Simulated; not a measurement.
# CuSn3 (I4/mmm): a series of runs

Aim: see how the results for CuSn3 move with the level of theory and the settings. Levels: PBEsol, LDA. Tasks: band structure, single point, equation of state.

Everything below comes from runs of the program. Logs are shortened: lines on timing, memory, paths and dates and some standing lists are left out, and cuts for length are marked.

**1. Starting point**

The structure is tetragonal, space group I4/mmm (No. 139). Conventional cell: a = 4.480 Å, b = 4.480 Å, c = 9.741 Å, α = 90.00°, β = 90.00°, γ = 90.00°. Around Sn (site symmetry 4/mmm) lie 4 Cu at 3.17 Å and 8 Sn at 3.31 Å. Sn (site symmetry -4m2) is surrounded by 8 Sn at 3.17 to 3.31 Å and 4 Cu at 3.31 Å. Cu (site symmetry 4/mmm) has 12 Sn at 3.17 to 3.31 Å as nearest neighbours.

The cell comes from a database or a generator and needn't be the stable form of this composition.

**2. Band structure, PBEsol, 23.46 Å³/atom**

File input.yaml:

```yaml
crystal:
  lattice:
    - [-2.239903, 2.239903, 4.67587584]
    - [2.239903, -2.239903, 4.67587584]
    - [2.239903, 2.239903, -4.67587584]
  atoms:
    - { symbol: Sn, position: [0.5, 0.5, 0.0] }
    - { symbol: Sn, position: [0.25, 0.75, 0.5] }
    - { symbol: Sn, position: [0.75, 0.25, 0.5] }
    - { symbol: Cu, position: [0.0, 0.0, 0.0] }
hamiltonian:
  xc: pbesol
  pseudopotentials: { kind: paw }
kpoints:
  mp_grid: { grid: [7, 7, 7] }
  band_path:
    path:
      - [[0.0, 0.0, 0.0], [0.0, 0.0, 0.5], [-0.1147367346, 0.1147367346, 0.5], [-0.3073683673, 0.3073683673, 0.3073683673], [0.0, 0.0, 0.0], [0.5, 0.5, -0.5], [0.3073683673, 0.6926316327, -0.3073683673], [0.0, 0.5, 0.0], [0.25, 0.25, 0.25], [0.5, 0.5, -0.1147367346], [0.5, 0.5, -0.5]]
      - [[0.0, 0.0, 0.5], [0.25, 0.25, 0.25]]
    npoints: 14
scf:
  occupations: { method: fermi_dirac, width: 0.05 }
  n_extra_bands: 10
output:
  forces: true
  stress: true
  eigenvalues: true
  fatbands: true
```

Potentials or basis: built-in PAW.

Started as:

```console
dft run input.yaml --threads 2 --pin off --max-ram 5632MiB --backend cpu --events-out ev --progress --plain --runs-dir out
```

The log of the run:

```text
Warning: RAYON_NUM_THREADS=2 ignored (pool sized by the plan → 2); use --threads N
scf.n_extra_bands = 10 over 31 filled bands (N_el = 61.0): the run solves 41 bands
Engine: dft, x86_64-unknown-linux-gnu
Pseudopotentials: kind: paw
Pseudopotential: Sn, paw, valence charge 14, recommended cutoff 420 eV (normal), Sn.paw
Pseudopotential: Cu, paw, valence charge 19, recommended cutoff 420 eV (normal), Cu.paw
Functional definition: PBEsol
  exchange = pbesol_x
  correlation = pbesol_c
Crystal: 4 atoms, lattice volume = 93.839 Å³
Basis set: ecut = 420 eV, 1863 PW (Γ), exchange–correlation on 80×80×80 points (8 copies of the dense FFT grid, shifted against one another)
Bands: 41, of which v1, the nominal top of the filled ones, is band 31 counted from 1 (30 counted from 0)
Symmetry: 16 space group operations
Space group: I4/mmm (ITA 139), of the structure as read, at distance tolerance 4.5e-5 Å
k-points: 40 of 343
Non-local potential: Sn, projectors of the file, l = 0: 2, l = 1: 2, l = 2: 2, l = 3: 2
Non-local potential: Cu, projectors of the file, l = 0: 3, l = 1: 2, l = 2: 3, l = 3: 1
PAW form: soft (Blöchl's): semilocal exchange-correlation on the pseudo side does not see the compensation charge
PAW frozen core: Sn, regenerated for the run's functional, and the local potential with it (the file was generated under x = pbe(κ = 0.804, μ = 0.2195149727645171), c = pbe(β = 0.06672455060314922))
PAW frozen core: Cu, regenerated for the run's functional, and the local potential with it (the file was generated under x = pbe(κ = 0.804, μ = 0.2195149727645171), c = pbe(β = 0.06672455060314922))
PAW one-centre angular grid: Sn, 590 points (default); XC on 64 Gauss nodes
PAW one-centre angular grid: Cu, 590 points (default); XC on 64 Gauss nodes
Initial density: superposition of atomic densities (neutral atoms: chi_scale 0, normalization atom), corrected by the library's trained network
Initial wavefunctions: pseudopotential atomic-orbital guess
Functional: x = pbesol(κ = 0.804, μ = 0.12345679012345678), c = pbesol(β = 0.046)
SCF iter   1: F=—  HF=-24437.169058 eV  |F-HF|=—  |Δ(HF+E_count)|=         —  Δρ=6.00e-3  dr2=1.85e-2  ethr=1.77e-3  ⟨swp⟩=7.5  Hψ=7369  notcnv=0  defer=22
preconditioner: auto → Kerker (q_TF=auto, 2.539 Å⁻¹)  [metal: Δε(μ)=0.026 eV  Ē_g=18.582 eV  σ=0.050 eV  W_gap=0.13  n_scr=30 (ndim 8)  ℏωp=27.9 eV  f_vac=0.000  D(μ)=2.66/eV (n_scr^D=14)]
SCF iter   2: F=—  HF=-24437.164375 eV  |F-HF|=—  |Δ(HF+E_count)|=   4.68e-3  Δρ=1.59e-3  dr2=3.03e-3  ethr=3.04e-5  ⟨swp⟩=2.5  Hψ=3035  notcnv=0  defer=85
SCF iter   3: F=—  HF=-24437.163738 eV  |F-HF|=—  |Δ(HF+E_count)|=   6.37e-4  Δρ=8.53e-4  dr2=1.09e-3  ethr=4.97e-6  ⟨swp⟩=1.0  Hψ=1532  notcnv=0  defer=85
SCF iter   4: F=—  HF=-24437.163421 eV  |F-HF|=—  |Δ(HF+E_count)|=   3.17e-4  Δρ=2.59e-4  dr2=1.43e-4  ethr=1.78e-6  ⟨swp⟩=2.2  Hψ=1879  notcnv=0  defer=85
SCF iter   5: F=—  HF=-24437.163391 eV  |F-HF|=—  |Δ(HF+E_count)|=   2.97e-5  Δρ=9.78e-5  dr2=1.62e-5  ethr=2.35e-7  ⟨swp⟩=1.8  Hψ=1675  notcnv=0  defer=85
SCF iter   6: F=—  HF=-24437.163392 eV  |F-HF|=—  |Δ(HF+E_count)|=   4.85e-7  Δρ=1.25e-5  dr2=1.43e-7  ethr=2.66e-8  ⟨swp⟩=2.0  Hψ=1926  notcnv=0  defer=85
SCF iter   7: F=-24437.163392 eV  HF=-24437.163392 eV  |F-HF|=5.46e-8  |Δ(HF+E_count)|=   5.71e-8  Δρ=9.28e-6  dr2=8.84e-8  ethr=1.64e-10  ⟨swp⟩=10.3  Hψ=8325  notcnv=0
SCF 1 converged in 7 iterations: F = -24437.163392 eV  dr2 = 8.84e-8
NSCF: frozen V_eff on 156 k-points
SCF converged after 7 iterations
Free energy (F): -24437.163392 eV
Harris-Foulkes:  -24437.163392 eV  (|F-HF|=5.46e-8)
Internal energy: -24437.141345 eV  (E = F + TS)
E sigma→0 (E₀):  -24437.152368 eV
Entropy (-TS):   -0.022047 eV (-5.512 meV/atom)
Fermi energy:    11.511138 eV
--- Per-component energies (eV) ---
  E_band       = -670.754343
  E_kinetic    = 859.704006
  E_local      = -7545.842747  (includes V_loc(G=0)·N_el)
  E_nonlocal   = 307.522419
  E_hartree    = 3816.688387
  E_xc         = -1226.276602
  E_vxc        = -404.919554  (∫ρ·V_xc dr)
  E_paw        = -13824.894706  (= ΣΔE_a)
  E_vpaw       = -1520.609314  (= ΣTr[D̂ρ^β])
  E_aug_tail   = 0.000270  (compensation charges beyond the density's cutoff)
  E_ewald      = -6825.103095
  E_core_change = 1.060721  (= ΣΔE_core)
  E_smearing   = -0.022047  (= −TS)
  E_closure    = 0.000000  (closes the sum)
  Σ components = -24437.163392   (vs F -24437.163392, Δ=0.00e0)
--- Forces (eV/Å), atoms counted from 1 ---
  atom   1  Sn     0.00000000     0.00000000     0.00000000
  atom   2  Sn    -0.00000000    -0.00000000     0.00000000
  atom   3  Sn     0.00000000    -0.00000000    -0.00000000
  atom   4  Cu     0.00000000     0.00000000    -0.00000000
  max |Σ_I F_I| component: 5.55e-17 eV/Å
--- Stress (GPa, compression-positive) ---
       -1.481436       0.000000       0.000000
        0.000000      -1.481436      -0.000000
        0.000000      -0.000000      -2.582059
  P = ⅓ Tr σ = -1.8483 GPa (-18.483 kbar)
--- Band table (eV; the first three rows and the last of 40) ---
  k-point 0: bands = ["-100.4710", "-58.0183", "-58.0133", "-58.0133", "-10.2019", "-10.0912", "-10.0871", "-10.0450", "-10.0450", "-10.0310", "-10.0310", "-9.9599", "-9.9416", "-9.9192", "-9.9178", "-9.8859", "-9.8656", "-9.8656", "-9.8049", "0.2447", "6.6443", "7.7411", "7.8966", "8.4811", "8.4811", "8.6642", "9.0050", "9.3874", "10.4040", "10.4040", "11.1142", "11.1142", "11.8368", "12.6697", "12.6716", "15.5545", "15.5545", "19.0460", "19.2935", "21.6479", "21.9868"]
  k-point 1: bands = ["-100.4710", "-58.0182", "-58.0133", "-58.0133", "-10.1710", "-10.0814", "-10.0737", "-10.0395", "-10.0393", "-10.0334", "-10.0248", "-9.9510", "-9.9373", "-9.9353", "-9.9173", "-9.8954", "-9.8820", "-9.8781", "-9.8315", "0.5548", "6.4219", "6.6053", "7.7256", "8.5154", "8.7750", "8.8113", "9.1126", "9.2342", "9.5941", "10.0893", "10.3660", "11.7903", "12.8553", "14.0037", "14.1802", "14.1993", "16.0349", "19.3338", "19.6350", "19.6679", "22.0144"]
  k-point 2: bands = ["-100.4709", "-58.0182", "-58.0133", "-58.0133", "-10.1291", "-10.0712", "-10.0651", "-10.0271", "-10.0150", "-10.0137", "-10.0097", "-9.9986", "-9.9547", "-9.9294", "-9.9166", "-9.9125", "-9.9077", "-9.8902", "-9.8450", "1.4778", "5.2431", "6.0422", "7.1959", "8.0211", "8.6064", "8.8698", "9.2103", "9.2499", "9.3297", "9.7839", "9.9277", "10.6407", "14.8294", "16.0546", "16.1355", "16.2304", "17.1791", "17.3563", "17.5591", "20.0713", "21.2940"]
  k-point 39: bands = ["-100.4709", "-58.0182", "-58.0133", "-58.0133", "-10.1784", "-10.1305", "-10.1266", "-10.1202", "-10.0539", "-10.0186", "-9.9567", "-9.9552", "-9.9216", "-9.9166", "-9.9154", "-9.8567", "-9.8531", "-9.8526", "-9.8256", "1.6643", "2.7981", "6.0283", "8.4186", "8.4295", "8.9600", "8.9716", "9.0068", "9.1164", "9.5218", "11.3748", "13.5805", "13.7762", "14.4347", "14.6111", "15.6374", "16.0795", "16.1972", "17.8694", "18.0279", "18.0777", "18.7823"]
```

Wall time 4.7 s (2 threads of AMD EPYC 9R45 (Zen 5), shared host); peak memory 0.57 GiB.

What came out:

```yaml
Free_energy: -24437.1634 eV
Pressure: -1.8 GPa
Band_gap_on_the_k_mesh: none (metal or under the smearing width)
```

Caveat: spin-orbit coupling is left out, which moves the levels of the heavy elements; the PAW data sets come from PBE, with cores solved anew for the run's functional, which leaves a small shift of forces and pressure.

**3. Band structure, PBEsol, 23.95 Å³/atom**

File input.yaml:

```yaml
crystal:
  lattice:
    - [-2.239903, 2.239903, 4.77328992]
    - [2.239903, -2.239903, 4.77328992]
    - [2.239903, 2.239903, -4.77328992]
  atoms:
    - { symbol: Sn, position: [0.5, 0.5, 0.0] }
    - { symbol: Sn, position: [0.25, 0.75, 0.5] }
    - { symbol: Sn, position: [0.75, 0.25, 0.5] }
    - { symbol: Cu, position: [0.0, 0.0, 0.0] }
hamiltonian:
  xc: pbesol
  pseudopotentials: { kind: paw }
kpoints:
  mp_grid: { grid: [7, 7, 7] }
  band_path:
    path:
      - [[0.0, 0.0, 0.0], [0.0, 0.0, 0.5], [-0.1101013897, 0.1101013897, 0.5], [-0.3050506948, 0.3050506948, 0.3050506948], [0.0, 0.0, 0.0], [0.5, 0.5, -0.5], [0.3050506948, 0.6949493052, -0.3050506948], [0.0, 0.5, 0.0], [0.25, 0.25, 0.25], [0.5, 0.5, -0.1101013897], [0.5, 0.5, -0.5]]
      - [[0.0, 0.0, 0.5], [0.25, 0.25, 0.25]]
    npoints: 14
scf:
  occupations: { method: fermi_dirac, width: 0.05 }
  n_extra_bands: 10
output:
  forces: true
  stress: true
  eigenvalues: true
  fatbands: false
```

Potentials or basis: built-in PAW.

Started as:

```console
dft run input.yaml --threads 2 --pin off --max-ram 5632MiB --backend cpu --events-out ev --progress --plain --runs-dir out
```

Run time: 3.7 s. Hardware: 2 threads of AMD EPYC 9R45 (Zen 5), shared host; peak memory 0.57 GiB.

Results (log left out):

| Item | Value |
| --- | --- |
| Free energy | -24437.1272 eV |
| Pressure | -2.9 GPa |
| Band gap on the k mesh | none (metal or under the smearing width) |

Caveat: spin-orbit coupling is left out, which moves the levels of the heavy elements; the PAW data sets come from PBE, with cores solved anew for the run's functional, which leaves a small shift of forces and pressure.

**4. Single point, LDA, 22.97 Å³/atom (volume scaled by 0.94)**

File input.yaml:

```yaml
crystal:
  lattice:
    - [-2.1941778637, 2.1941778637, 4.7712739781]
    - [2.1941778637, -2.1941778637, 4.7712739781]
    - [2.1941778637, 2.1941778637, -4.7712739781]
  atoms:
    - { symbol: Sn, position: [0.5, 0.5, 0.0] }
    - { symbol: Sn, position: [0.25, 0.75, 0.5] }
    - { symbol: Sn, position: [0.75, 0.25, 0.5] }
    - { symbol: Cu, position: [0.0, 0.0, 0.0] }
hamiltonian:
  xc: lda
  pseudopotentials: { kind: paw }
kpoints:
  mp_grid: { grid: [8, 8, 8] }
scf:
  occupations: { method: fermi_dirac, width: 0.05 }
output:
  forces: true
  stress: true
  eigenvalues: true
  write_density: true
  write_potential: true
  elf: true
  volumetric_format: npy
```

Started as:

```console
dft run input.yaml --threads 2 --pin off --max-ram 5632MiB --backend cpu --events-out ev --progress --plain --runs-dir out
```

It took 7.2 s on 2 threads of Intel Xeon Platinum 8259CL at 2.50GHz (Skylake/Cascade Lake), shared host; peak memory 0.53 GiB.

It converged, with:

| Property | Result |
| --- | --- |
| Free energy | -24193.2368 eV |
| Pressure | -2.8 GPa |
| Band gap on the k mesh | none (metal or under the smearing width) |

Caveat: the PAW data sets come from PBE, with cores solved anew for the run's functional, which leaves a small shift of forces and pressure.

**5. Single point, LDA, 23.46 Å³/atom (volume scaled by 0.96)**

input.yaml, as its differences from that of step 4:

```diff
@@ -2,5 +2,5 @@
   lattice:
-    - [-2.1941778637, 2.1941778637, 4.7712739781]
-    - [2.1941778637, -2.1941778637, 4.7712739781]
-    - [2.1941778637, 2.1941778637, -4.7712739781]
+    - [-2.2096303296, 2.2096303296, 4.8048756061]
+    - [2.2096303296, -2.2096303296, 4.8048756061]
+    - [2.2096303296, 2.2096303296, -4.8048756061]
   atoms:
@@ -21,5 +21 @@
   eigenvalues: true
-  write_density: true
-  write_potential: true
-  elf: true
-  volumetric_format: npy
```

Started as:

```console
dft run input.yaml --threads 2 --pin off --max-ram 5632MiB --backend cpu --events-out ev --progress --plain --runs-dir out
```

It took 5.5 s on 2 threads of Intel Xeon Platinum 8259CL at 2.50GHz (Skylake/Cascade Lake), shared host; peak memory 0.53 GiB.

The run converged. Its results:

* Free energy: -24193.1960 eV
* Pressure: -3.9 GPa
* Band gap on the k mesh: none (metal or under the smearing width)

Caveat: the PAW data sets come from PBE, with cores solved anew for the run's functional, which leaves a small shift of forces and pressure.

**6. Single point, LDA, 23.95 Å³/atom (volume scaled by 0.98)**

input.yaml, as its differences from that of step 5:

```diff
@@ -2,5 +2,5 @@
   lattice:
-    - [-2.2096303296, 2.2096303296, 4.8048756061]
-    - [2.2096303296, -2.2096303296, 4.8048756061]
-    - [2.2096303296, 2.2096303296, -4.8048756061]
+    - [-2.224869641, 2.224869641, 4.8380137264]
+    - [2.224869641, -2.224869641, 4.8380137264]
+    - [2.224869641, 2.224869641, -4.8380137264]
   atoms:
```

Potentials or basis: built-in PAW.

Started as:

```console
dft run input.yaml --threads 2 --pin off --max-ram 5632MiB --backend cpu --events-out ev --progress --plain --runs-dir out
```

Wall time 5.7 s (2 threads of Intel Xeon Platinum 8259CL at 2.50GHz (Skylake/Cascade Lake), shared host); peak memory 0.53 GiB.

It converged, with:

* Free energy: -24193.1426 eV
* Pressure: -4.8 GPa
* Band gap on the k mesh: none (metal or under the smearing width)

Caveat: the PAW data sets come from PBE, with cores solved anew for the run's functional, which leaves a small shift of forces and pressure.

**7. Single point, LDA, 24.44 Å³/atom**

input.yaml, as its differences from that of step 6:

```diff
@@ -2,5 +2,5 @@
   lattice:
-    - [-2.224869641, 2.224869641, 4.8380137264]
-    - [2.224869641, -2.224869641, 4.8380137264]
-    - [2.224869641, 2.224869641, -4.8380137264]
+    - [-2.239903, 2.239903, 4.870704]
+    - [2.239903, -2.239903, 4.870704]
+    - [2.239903, 2.239903, -4.870704]
   atoms:
@@ -21 +21,5 @@
   eigenvalues: true
+  write_density: true
+  write_potential: true
+  elf: true
+  volumetric_format: npy
```

Started as:

```console
dft run input.yaml --threads 2 --pin off --max-ram 5632MiB --backend cpu --events-out ev --progress --plain --runs-dir out
```

Wall time 7.8 s (2 threads of Intel Xeon Platinum 8259CL at 2.50GHz (Skylake/Cascade Lake), shared host); peak memory 0.51 GiB.

It converged, with:

| Item | Value |
| --- | --- |
| Free energy | -24193.0782 eV |
| Pressure | -5.7 GPa |
| Band gap on the k mesh | none (metal or under the smearing width) |

Caveat: the PAW data sets come from PBE, with cores solved anew for the run's functional, which leaves a small shift of forces and pressure.

**8. Single point, LDA, 24.93 Å³/atom (volume scaled by 1.02)**

input.yaml, as its differences from that of step 7:

```diff
@@ -2,5 +2,5 @@
   lattice:
-    - [-2.239903, 2.239903, 4.870704]
-    - [2.239903, -2.239903, 4.870704]
-    - [2.239903, 2.239903, -4.870704]
+    - [-2.254737227, 2.254737227, 4.9029612579]
+    - [2.254737227, -2.254737227, 4.9029612579]
+    - [2.254737227, 2.254737227, -4.9029612579]
   atoms:
@@ -21,5 +21 @@
   eigenvalues: true
-  write_density: true
-  write_potential: true
-  elf: true
-  volumetric_format: npy
```

Started as:

```console
dft run input.yaml --threads 2 --pin off --max-ram 5632MiB --backend cpu --events-out ev --progress --plain --runs-dir out
```

Wall time 6 s (2 threads of Intel Xeon Platinum 8259CL at 2.50GHz (Skylake/Cascade Lake), shared host); peak memory 0.51 GiB.

Results (log left out):

| Property | Result |
| --- | --- |
| Free energy | -24193.0040 eV |
| Pressure | -6.4 GPa |
| Band gap on the k mesh | none (metal or under the smearing width) |

Caveat: the PAW data sets come from PBE, with cores solved anew for the run's functional, which leaves a small shift of forces and pressure.

**9. Single point, LDA, 25.41 Å³/atom (volume scaled by 1.04)**

input.yaml, as its differences from that of step 8:

```diff
@@ -2,5 +2,5 @@
   lattice:
-    - [-2.254737227, 2.254737227, 4.9029612579]
-    - [2.254737227, -2.254737227, 4.9029612579]
-    - [2.254737227, 2.254737227, -4.9029612579]
+    - [-2.2693787881, 2.2693787881, 4.9347995608]
+    - [2.2693787881, -2.2693787881, 4.9347995608]
+    - [2.2693787881, 2.2693787881, -4.9347995608]
   atoms:
@@ -21 +21,5 @@
   eigenvalues: true
+  write_density: true
+  write_potential: true
+  elf: true
+  volumetric_format: npy
```

Potentials or basis: built-in PAW.

Started as:

```console
dft run input.yaml --threads 2 --pin off --max-ram 5632MiB --backend cpu --events-out ev --progress --plain --runs-dir out
```

Run time: 8.2 s. Hardware: 2 threads of Intel Xeon Platinum 8259CL at 2.50GHz (Skylake/Cascade Lake), shared host; peak memory 0.55 GiB.

Results (log left out):

* Free energy: -24192.9213 eV
* Pressure: -7.1 GPa
* Band gap on the k mesh: none (metal or under the smearing width)

Caveat: the PAW data sets come from PBE, with cores solved anew for the run's functional, which leaves a small shift of forces and pressure.

**10. Single point, LDA, 25.90 Å³/atom (volume scaled by 1.06)**

input.yaml, as its differences from that of step 9:

```diff
@@ -2,5 +2,5 @@
   lattice:
-    - [-2.2693787881, 2.2693787881, 4.9347995608]
-    - [2.2693787881, -2.2693787881, 4.9347995608]
-    - [2.2693787881, 2.2693787881, -4.9347995608]
+    - [-2.2838338198, 2.2838338198, 4.9662322526]
+    - [2.2838338198, -2.2838338198, 4.9662322526]
+    - [2.2838338198, 2.2838338198, -4.9662322526]
   atoms:
@@ -21,5 +21 @@
   eigenvalues: true
-  write_density: true
-  write_potential: true
-  elf: true
-  volumetric_format: npy
```

Started as:

```console
dft run input.yaml --threads 2 --pin off --max-ram 5632MiB --backend cpu --events-out ev --progress --plain --runs-dir out
```

It took 6.3 s on 2 threads of Intel Xeon Platinum 8259CL at 2.50GHz (Skylake/Cascade Lake), shared host; peak memory 0.54 GiB.

Results (log left out):

```yaml
Free_energy: -24192.8311 eV
Pressure: -7.7 GPa
Band_gap_on_the_k_mesh: none (metal or under the smearing width)
```

Caveat: the PAW data sets come from PBE, with cores solved anew for the run's functional, which leaves a small shift of forces and pressure.

**11. Equation of state, LDA**

Potentials or basis: built-in PAW.

No new run: the results of the series are fitted here.

Results:

```yaml
Equilibrium_volume: "21.95 Å³/atom (rough: see the caveat)"
Bulk_modulus_at_fixed_shape_and_positions: 68 GPa (rough)
```

Energy against volume, from the lowest point:
```
volume (Å³/atom)  energy (meV/atom)
          22.971               0.00
          23.460              10.20
          23.948              23.54
          24.437              39.64
          24.926              58.19
          25.415              78.86
          25.903             101.41
```

Caveat: the minimum lies near or beyond the end of the volumes run; the cell was scaled at fixed shape and fractional positions, which overstates the stiffness of a crystal with free parameters, most of all of layers and chains.
